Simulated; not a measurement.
**Au on a Ge(111) slab cut from the Fd-3m phase: a line through a two-coordinate scan**

One line of a two-coordinate grid on Au on a Ge(111) slab cut from the Fd-3m phase (4 atoms of substrate and one adsorbate in a 1 × 1 cell): position of Au5 along the second surface vector, from above Ge4 is varied, at position of Au5 along the first surface vector, from above Ge4 = 0.000.

Computed with an electronic-structure code (DFT PBE+D3(BJ), scalar-relativistic, plane waves, PAW, unless a step's input says otherwise).

7 further runs of the same task are left out: 7 set aside as unsound or not needed. Runs told in other sessions of the task aren't counted.

### Step 1. The structure to begin with

Symmetry: P3m1, No. 156, trigonal system. Conventional cell: a = 4.030 Å, b = 4.030 Å, c = 21.498 Å, α = 90.00°, β = 90.00°, γ = 120.00°. Ge (site symmetry 3m) has 3 Ge at 2.47 Å in its first shell of neighbours. Around Ge (site symmetry 3m) lie 4 Ge at 2.47 to 2.61 Å. Ge (site symmetry 3m) is surrounded by 4 Ge at 2.45 to 2.61 Å. Around Ge (site symmetry 3m) lie 3 Ge at 2.45 Å and 1 Au at 2.50 Å. Around Au (site symmetry 3m) lie 1 Ge at 2.50 Å.

As a file:

```xyz
5
Lattice="4.0304 0.0000 0.0000 -2.0152 3.4904 0.0000 0.0000 0.0000 21.4984" Properties=species:S:1:pos:R:3 pbc="T T T"
Ge    0.0000    2.3269    4.0000
Ge    0.0000    0.0000    4.8227
Ge    0.0000    0.0000    7.4366
Ge    2.0152    1.1635    8.1984
Au    2.0152    1.1635   10.6984
```

This is the geometry of the first run shown, built on a cell relaxed beforehand with the same method.

### Step 2. Plan of the line

Atoms count from 1 in the order of the input.

Au is moved over the surface cell at a fixed height above a rigid substrate; the origin of the map has the adsorbate above Ge4; the height is held at 2.50 Å.

- position of Au5 along the first surface vector, from above Ge4: 9 values from 0.000 to 0.889, periodic
- position of Au5 along the second surface vector, from above Ge4: 9 values from 0.000 to 0.889, periodic

Nothing else is relaxed. Points are written as (first, second).

The two vectors of the plane (Å): (4.030, 0.000, 0.000); (-2.015, 3.490, 0.000).

### Step 3. Grid point (0/9, 0/9) of the map's two axes

A dipole layer in the vacuum cancels the field that periodic copies would set up if the slab's two faces differ.

The input, input.yaml:

```yaml
crystal:
  lattice:
    - [4.0303587933, 0.0, 0.0]
    - [-2.0151793967, 3.4903931014, 0.0]
    - [0.0, 0.0, 21.4984134729]
  atoms:
    - { symbol: Ge, position: [0.3333333333, 0.6666666667, 0.1860602414] }
    - { symbol: Ge, position: [0.0, 0.0, 0.2243278812] }
    - { symbol: Ge, position: [0.0, 0.0, 0.3459155542] }
    - { symbol: Ge, position: [0.6666666667, 0.3333333333, 0.3813496974] }
    - { symbol: Au, position: [0.6666666667, 0.3333333333, 0.4976373483] }
basis:
  ecutwfc: 420
kpoints:
  mp_grid: { grid: [9, 9, 1] }
hamiltonian:
  xc: pbe
  pseudopotentials: { kind: paw, paw: { folder: soft_1 } }
  dispersion: d3bj
scf:
  occupations: { method: gaussian, width: 0.1 }
output:
  forces: true
  eigenvalues: true
efield:
  axis: 3
  dipole_correction: true
  ramp_width: 0.04
```

Started as:

```console
$ dft run input.yaml --threads 1 --pin off --max-ram 3072MiB --backend cpu --events-out ev --progress --plain --runs-dir out
```

Output, cut to the lines that bear on the results:

```text
Warning: RAYON_NUM_THREADS=1 ignored (pool sized by the plan → 1); use --threads N
[...]
Pseudopotentials: kind: paw
Pseudopotential: Ge, paw, valence charge 14, recommended cutoff 420 eV (normal), <dir>
Pseudopotential: Au, paw, valence charge 19, recommended cutoff 420 eV (normal), <dir>
Functional definition: PBE
[...]
Crystal: 5 atoms, lattice volume = 302.430 Å³
Basis set: ecut = 420 eV, 5951 PW (Γ), exchange–correlation on 54×54×288 points (8 copies of the dense FFT grid, shifted against one another)
Bands: 45, of which v1, the nominal top of the filled ones, is band 38 counted from 1 (37 counted from 0)
Symmetry: 6 space group operations
Space group: P3m1 (ITA 156), of the structure as read, at distance tolerance 6.7e-5 Å
k-points: 12 of 81 (time reversal used)
[...]
SCF iter   1: F=—  HF=-30330.519549 eV  |F-HF|=—  |Δ(HF+E_count)|=         —  Δρ=2.34e-2  dr2=3.75e0  ethr=3.10e-3  p=0.000 e·Å  D=1.69e-8 V/Å  ΔV_dip=-0.00 eV  dr2_dipole=5.43e-1  V_vac-E_F(+/−)=5.74/5.74 eV  ⟨swp⟩=7.4  Hψ=2181  notcnv=0
[...]
SCF iter  14: F=-30330.058558 eV  HF=-30330.058558 eV  |F-HF|=4.02e-8  |Δ(HF+E_count)|=   6.94e-8  Δρ=1.96e-6  dr2=1.97e-8  ethr=1.33e-10  p=-0.008 e·Å  D=-4.73e-3 V/Å  ΔV_dip=0.10 eV  dr2_dipole=1.98e-9  V_vac-E_F(+/−)=4.72/4.62 eV  ⟨swp⟩=13.2  Hψ=2213  notcnv=0
[...]
SCF converged after 14 iterations
Free energy (F): -30330.058558 eV
[...]
E sigma→0 (E₀):  -30330.041183 eV
Entropy (-TS):   -0.034750 eV (-6.950 meV/atom)
Fermi energy:    0.459304 eV
Dipole field:    D = -0.004782 V/Å  (p = -0.007993 e·Å, saw-weighted, corrected)
Work function:   Φ+ = 4.7244 eV   Φ− = 4.6216 eV
Levels:          The Fermi level and band energies are counted from a zero that moves with the ramp; work functions are not
[...]
--- Forces (eV/Å), atoms counted from 1 ---
  atom   1  Ge    -0.00000000    -0.00000000     0.12298999
  atom   2  Ge    -0.00000000     0.00000000     0.25034808
  atom   3  Ge     0.00000000    -0.00000000    -0.45314110
  atom   4  Ge    -0.00000000    -0.00000000     0.96815646
  atom   5  Au     0.00000000     0.00000000    -0.88835181
[...]
--- Band table (eV; the first three rows and the last of 12) ---
[...]
```

Run time: 18 s. Hardware: 1 thread of Arm Neoverse V1, shared host; peak memory 0.47 GiB.

This gives work function 4.72 eV (top face), 4.62 eV (bottom face); dipole along +c -0.008 e·Å per cell.

### Step 4. Point (0/9, 2/9) of the map's two axes

input.yaml, as its differences from that of step 3:

```diff
@@ -10,3 +10,3 @@
     - { symbol: Ge, position: [0.6666666667, 0.3333333333, 0.3813496974] }
-    - { symbol: Au, position: [0.6666666667, 0.3333333333, 0.4976373483] }
+    - { symbol: Au, position: [0.6666666667, 0.5555555556, 0.4976373483] }
 basis:
```

Started as:

```console
$ dft run input.yaml --threads 1 --pin off --max-ram 3072MiB --backend cpu --events-out ev --progress --plain --runs-dir out
```

Output, cut to the lines that bear on the results:

```text
Warning: RAYON_NUM_THREADS=1 ignored (pool sized by the plan → 1); use --threads N
[...]
[... 4 set-up lines as earlier in the session ...]
[...]
Crystal: 5 atoms, lattice volume = 302.430 Å³
Basis set: ecut = 420 eV, 5951 PW (Γ), exchange–correlation on 54×54×288 points (8 copies of the dense FFT grid, shifted against one another)
Bands: 45, of which v1, the nominal top of the filled ones, is band 38 counted from 1 (37 counted from 0)
Symmetry: 1 space group operations
Space group: P1 (ITA 1), of the structure as read, at distance tolerance 6.7e-5 Å
k-points: 41 of 81 (time reversal used)
[...]
SCF iter  13: F=-30329.857576 eV  HF=-30329.857576 eV  |F-HF|=1.57e-8  |Δ(HF+E_count)|=   2.35e-7  Δρ=2.11e-6  dr2=3.18e-8  ethr=1.33e-10  p=-0.026 e·Å  D=-1.55e-2 V/Å  ΔV_dip=0.33 eV  dr2_dipole=8.88e-9  V_vac-E_F(+/−)=4.96/4.62 eV  ⟨swp⟩=13.1  Hψ=7787  notcnv=0
[...]
SCF converged after 13 iterations
Free energy (F): -30329.857576 eV
[...]
E sigma→0 (E₀):  -30329.842612 eV
Entropy (-TS):   -0.029928 eV (-5.986 meV/atom)
Fermi energy:    0.402218 eV
Dipole field:    D = -0.015623 V/Å  (p = -0.026111 e·Å, saw-weighted, corrected)
Work function:   Φ+ = 4.9566 eV   Φ− = 4.6207 eV
Levels:          The Fermi level and band energies are counted from a zero that moves with the ramp; work functions are not
[...]
--- Forces (eV/Å), atoms counted from 1 ---
  atom   1  Ge     0.02459757    -0.04912857     0.13119542
  atom   2  Ge    -0.03525385     0.05333677     0.16060894
  atom   3  Ge     0.04465884    -0.00170704    -0.33099703
  atom   4  Ge    -0.28469232     0.40328576     1.32185264
  atom   5  Au     0.25069361    -0.40576832    -1.28265282
[...]
--- Band table (eV; the first three rows and the last of 41) ---
[...]
```

It took 56 s on 1 thread of Arm Neoverse V1, shared host; peak memory 0.66 GiB.

Read from this run: work function 4.96 eV (top face), 4.62 eV (bottom face); dipole along +c -0.026 e·Å per cell.

### Step 5. Point (0/9, 4/9) of the map's two axes

input.yaml, as its differences from that of step 4:

```diff
@@ -10,3 +10,3 @@
     - { symbol: Ge, position: [0.6666666667, 0.3333333333, 0.3813496974] }
-    - { symbol: Au, position: [0.6666666667, 0.5555555556, 0.4976373483] }
+    - { symbol: Au, position: [0.6666666667, 0.7777777778, 0.4976373483] }
 basis:
```

Started as:

```console
$ dft run input.yaml --threads 1 --pin off --max-ram 3072MiB --backend cpu --events-out ev --progress --plain --runs-dir out
```

Output, cut to the lines that bear on the results:

```text
Warning: RAYON_NUM_THREADS=1 ignored (pool sized by the plan → 1); use --threads N
[...]
[... 4 set-up lines as earlier in the session ...]
[...]
Crystal: 5 atoms, lattice volume = 302.430 Å³
Basis set: ecut = 420 eV, 5951 PW (Γ), exchange–correlation on 54×54×288 points (8 copies of the dense FFT grid, shifted against one another)
Bands: 45, of which v1, the nominal top of the filled ones, is band 38 counted from 1 (37 counted from 0)
[... 2 set-up lines as earlier in the session ...]
k-points: 41 of 81 (time reversal used)
[...]
SCF iter  11: F=-30329.405288 eV  HF=-30329.405288 eV  |F-HF|=2.02e-8  |Δ(HF+E_count)|=   1.96e-8  Δρ=1.83e-6  dr2=3.77e-8  ethr=1.33e-10  p=-0.055 e·Å  D=-3.31e-2 V/Å  ΔV_dip=0.71 eV  dr2_dipole=1.69e-8  V_vac-E_F(+/−)=5.32/4.61 eV  ⟨swp⟩=13.6  Hψ=7724  notcnv=0
[...]
SCF converged after 11 iterations
Free energy (F): -30329.405288 eV
[...]
E sigma→0 (E₀):  -30329.394865 eV
Entropy (-TS):   -0.020845 eV (-4.169 meV/atom)
Fermi energy:    0.299965 eV
Dipole field:    D = -0.033237 V/Å  (p = -0.055551 e·Å, saw-weighted, corrected)
Work function:   Φ+ = 5.3247 eV   Φ− = 4.6101 eV
Levels:          The Fermi level and band energies are counted from a zero that moves with the ramp; work functions are not
[...]
--- Forces (eV/Å), atoms counted from 1 ---
  atom   1  Ge    -0.04754206    -0.04736466     0.16002423
  atom   2  Ge     0.03237993     0.06455958     0.07081510
  atom   3  Ge     0.07544769     0.00789145    -0.26606102
  atom   4  Ge    -0.19978206     0.19728858     1.05398900
  atom   5  Au     0.13949425    -0.22237121    -1.01871664
[...]
--- Band table (eV; the first three rows and the last of 41) ---
[...]
```

Wall time 53 s (1 thread of Arm Neoverse V1, shared host); peak memory 0.66 GiB.

From the log: work function 5.32 eV (top face), 4.61 eV (bottom face); dipole along +c -0.056 e·Å per cell.

### Step 6. Grid point (0/9, 6/9) of the map's two axes

input.yaml, as its differences from that of step 5:

```diff
@@ -10,3 +10,3 @@
     - { symbol: Ge, position: [0.6666666667, 0.3333333333, 0.3813496974] }
-    - { symbol: Au, position: [0.6666666667, 0.7777777778, 0.4976373483] }
+    - { symbol: Au, position: [0.6666666667, 1.0, 0.4976373483] }
 basis:
@@ -24,2 +24,6 @@
   eigenvalues: true
+  write_density: true
+  write_potential: true
+  elf: true
+  volumetric_format: npy
 efield:
```

Started as:

```console
$ dft run input.yaml --threads 1 --pin off --max-ram 3072MiB --backend cpu --events-out ev --progress --plain --runs-dir out
```

Output, cut to the lines that bear on the results:

```text
Warning: RAYON_NUM_THREADS=1 ignored (pool sized by the plan → 1); use --threads N
[...]
[... 4 set-up lines as earlier in the session ...]
[...]
Crystal: 5 atoms, lattice volume = 302.430 Å³
Basis set: ecut = 420 eV, 5951 PW (Γ), exchange–correlation on 54×54×288 points (8 copies of the dense FFT grid, shifted against one another)
Bands: 45, of which v1, the nominal top of the filled ones, is band 38 counted from 1 (37 counted from 0)
[... 2 set-up lines as earlier in the session ...]
k-points: 41 of 81 (time reversal used)
[...]
SCF iter   1: F=—  HF=-30329.934825 eV  |F-HF|=—  |Δ(HF+E_count)|=         —  Δρ=2.11e-2  dr2=2.95e0  ethr=3.10e-3  p=0.000 e·Å  D=1.69e-8 V/Å  ΔV_dip=-0.00 eV  dr2_dipole=4.33e-1  V_vac-E_F(+/−)=5.70/5.70 eV  ⟨swp⟩=7.6  Hψ=7493  notcnv=0
[...]
WARN: The output density's exchange-correlation potential varies sharply where the density is thin. Do not read a vacuum level from v_tot or v_xc, or from such a field of the output density. On a cell that repeats whose density bears no net charge and no dipole along the vacuum's axis use [...]
SCF converged after 12 iterations
Free energy (F): -30329.609115 eV
[...]
E sigma→0 (E₀):  -30329.596354 eV
Entropy (-TS):   -0.025522 eV (-5.104 meV/atom)
Fermi energy:    0.347946 eV
Dipole field:    D = -0.025672 V/Å  (p = -0.042907 e·Å, saw-weighted, corrected)
Work function:   Φ+ = 5.1653 eV   Φ− = 4.6133 eV
Levels:          The Fermi level and band energies are counted from a zero that moves with the ramp; work functions are not
[...]
--- Forces (eV/Å), atoms counted from 1 ---
  atom   1  Ge    -0.04215805     0.03346848     0.14524061
  atom   2  Ge     0.04706169    -0.05939773     0.08358443
  atom   3  Ge     0.02346332     0.06188360    -0.24420342
  atom   4  Ge     0.24221097    -0.54811131     1.28637734
  atom   5  Au    -0.27057728     0.51215156    -1.27099319
[...]
--- Band table (eV; the first three rows and the last of 41) ---
[...]
```

Run time: 74 s. Hardware: 1 thread of Arm Neoverse V1, shared host; peak memory 0.67 GiB.

Read from this run: work function 5.17 eV (top face), 4.61 eV (bottom face); dipole along +c -0.043 e·Å per cell.

Density in a lattice plane of the grid's cell (edges 4.03 and 21.50 Å, at 0.000 of the third edge), which holds Ge and Au.

Ten even steps from '0' (0.00 e/Å³) to '9' (42.84 e/Å³):
```
000000
000000
000000
000000
000000
000000
000000
000000
000000
000131
000000
000000
900000
000000
000000
100000
000000
000000
000000
000000
```
Columns run along the first of these edges and rows up along the second, over one cell in 6 and 20 even steps from the bottom left corner. Atoms in the plane (fractional): Ge at (0.00, 0.22), Ge at (0.00, 0.35), Au at (0.67, 0.50).

ELF in the same plane.

Ten even steps from ' ' (0.00) to '@' (0.87):
```
            
            
            
            
            
            
            
            
..  ::----::
--  --++@@++
..  ::--==--
--========--
##==##==##==
****::  ::++
--++==..==++
::++##==##++
::::++**++::
    ..::..  
            
            
```
Columns run along the first of these edges and rows up along the second, over one cell in 6 and 20 even steps from the bottom left corner. Atoms in the plane (fractional): Ge at (0.00, 0.22), Ge at (0.00, 0.35), Au at (0.67, 0.50).

Both are smooth fields of the valence electrons: close to the nuclei they are not physical.

Outside the cores ELF peaks at 0.77 on the Ge–Ge line, 1.2 Å from Ge; 0.52 on the Ge–Au line, 1.2 Å from Ge.

### Step 7. Point (0/9, 8/9) of the map's two axes

input.yaml, as its differences from that of step 6:

```diff
@@ -10,3 +10,3 @@
     - { symbol: Ge, position: [0.6666666667, 0.3333333333, 0.3813496974] }
-    - { symbol: Au, position: [0.6666666667, 1.0, 0.4976373483] }
+    - { symbol: Au, position: [0.6666666667, 1.2222222222, 0.4976373483] }
 basis:
@@ -24,6 +24,2 @@
   eigenvalues: true
-  write_density: true
-  write_potential: true
-  elf: true
-  volumetric_format: npy
 efield:
```

Started as:

```console
$ dft run input.yaml --threads 1 --pin off --max-ram 3072MiB --backend cpu --events-out ev --progress --plain --runs-dir out
```

Output, cut to the lines that bear on the results:

```text
Warning: RAYON_NUM_THREADS=1 ignored (pool sized by the plan → 1); use --threads N
[...]
[... 4 set-up lines as earlier in the session ...]
[...]
Crystal: 5 atoms, lattice volume = 302.430 Å³
Basis set: ecut = 420 eV, 5951 PW (Γ), exchange–correlation on 54×54×288 points (8 copies of the dense FFT grid, shifted against one another)
Bands: 45, of which v1, the nominal top of the filled ones, is band 38 counted from 1 (37 counted from 0)
[... 2 set-up lines as earlier in the session ...]
k-points: 41 of 81 (time reversal used)
[...]
SCF iter  13: F=-30330.012853 eV  HF=-30330.012853 eV  |F-HF|=5.46e-8  |Δ(HF+E_count)|=   5.08e-7  Δρ=3.54e-6  dr2=7.28e-8  ethr=1.33e-10  p=-0.013 e·Å  D=-7.66e-3 V/Å  ΔV_dip=0.16 eV  dr2_dipole=1.41e-9  V_vac-E_F(+/−)=4.79/4.62 eV  ⟨swp⟩=14.3  Hψ=8524  notcnv=0
[...]
SCF converged after 13 iterations
Free energy (F): -30330.012853 eV
[...]
E sigma→0 (E₀):  -30329.996098 eV
Entropy (-TS):   -0.033511 eV (-6.702 meV/atom)
Fermi energy:    0.443408 eV
Dipole field:    D = -0.007704 V/Å  (p = -0.012876 e·Å, saw-weighted, corrected)
Work function:   Φ+ = 4.7884 eV   Φ− = 4.6228 eV
Levels:          The Fermi level and band energies are counted from a zero that moves with the ramp; work functions are not
[...]
--- Forces (eV/Å), atoms counted from 1 ---
  atom   1  Ge    -0.01735141     0.02850457     0.12440592
  atom   2  Ge     0.01557766    -0.03070883     0.22653116
  atom   3  Ge     0.00705485     0.01424919    -0.41975685
  atom   4  Ge     0.09820151    -0.20020557     1.11348148
  atom   5  Au    -0.10345993     0.18815131    -1.04464952
[...]
--- Band table (eV; the first three rows and the last of 41) ---
[...]
```

Run time: 56 s. Hardware: 1 thread of Arm Neoverse V1, shared host; peak memory 0.66 GiB.

Read from this run: work function 4.79 eV (top face), 4.62 eV (bottom face); dipole along +c -0.013 e·Å per cell.

### Step 8. What came out

| position of Au5 along the second surface vector, from above Ge4 | step | energy (eV) | slope (eV per unit fraction) | work function of the top face (eV) | dipole moment (e·Å) |
| --- | --- | --- | --- | --- | --- |
| 0.000 | 3 | 0.00 | 0.00 | 4.72 | −0.008 |
| 0.111 | – | 0.046 | 0.87 | 4.79 | −0.013 |
| 0.222 | 4 | 0.20 | 1.92 | 4.96 | −0.026 |
| 0.333 | – | 0.45 | 2.33 | 5.17 | −0.043 |
| 0.444 | 5 | 0.65 | 1.06 | 5.32 | −0.056 |
| 0.556 | – | 0.65 | −1.06 | 5.32 | −0.056 |
| 0.667 | 6 | 0.45 | −2.33 | 5.17 | −0.043 |
| 0.778 | – | 0.20 | −1.92 | 4.96 | −0.026 |
| 0.889 | 7 | 0.046 | −0.87 | 4.79 | −0.013 |

Energies count from the lowest point of the line. Rows without a step come from runs not printed here or follow by symmetry. Slopes come from the forces (and the stress, where the cell changes), not from differences of energies.

In words: Of the points computed the energy is lowest at 0.000. The highest point computed, at 0.444, lies 0.65 eV above the lowest. This is one cut through a surface in two coordinates; it holds the lowest point sampled, which need not be a minimum. The host is rigid and the atom is kept to this plane, so wells and barriers of the map are not those of diffusion. The runs treat Au without spin-orbit coupling.
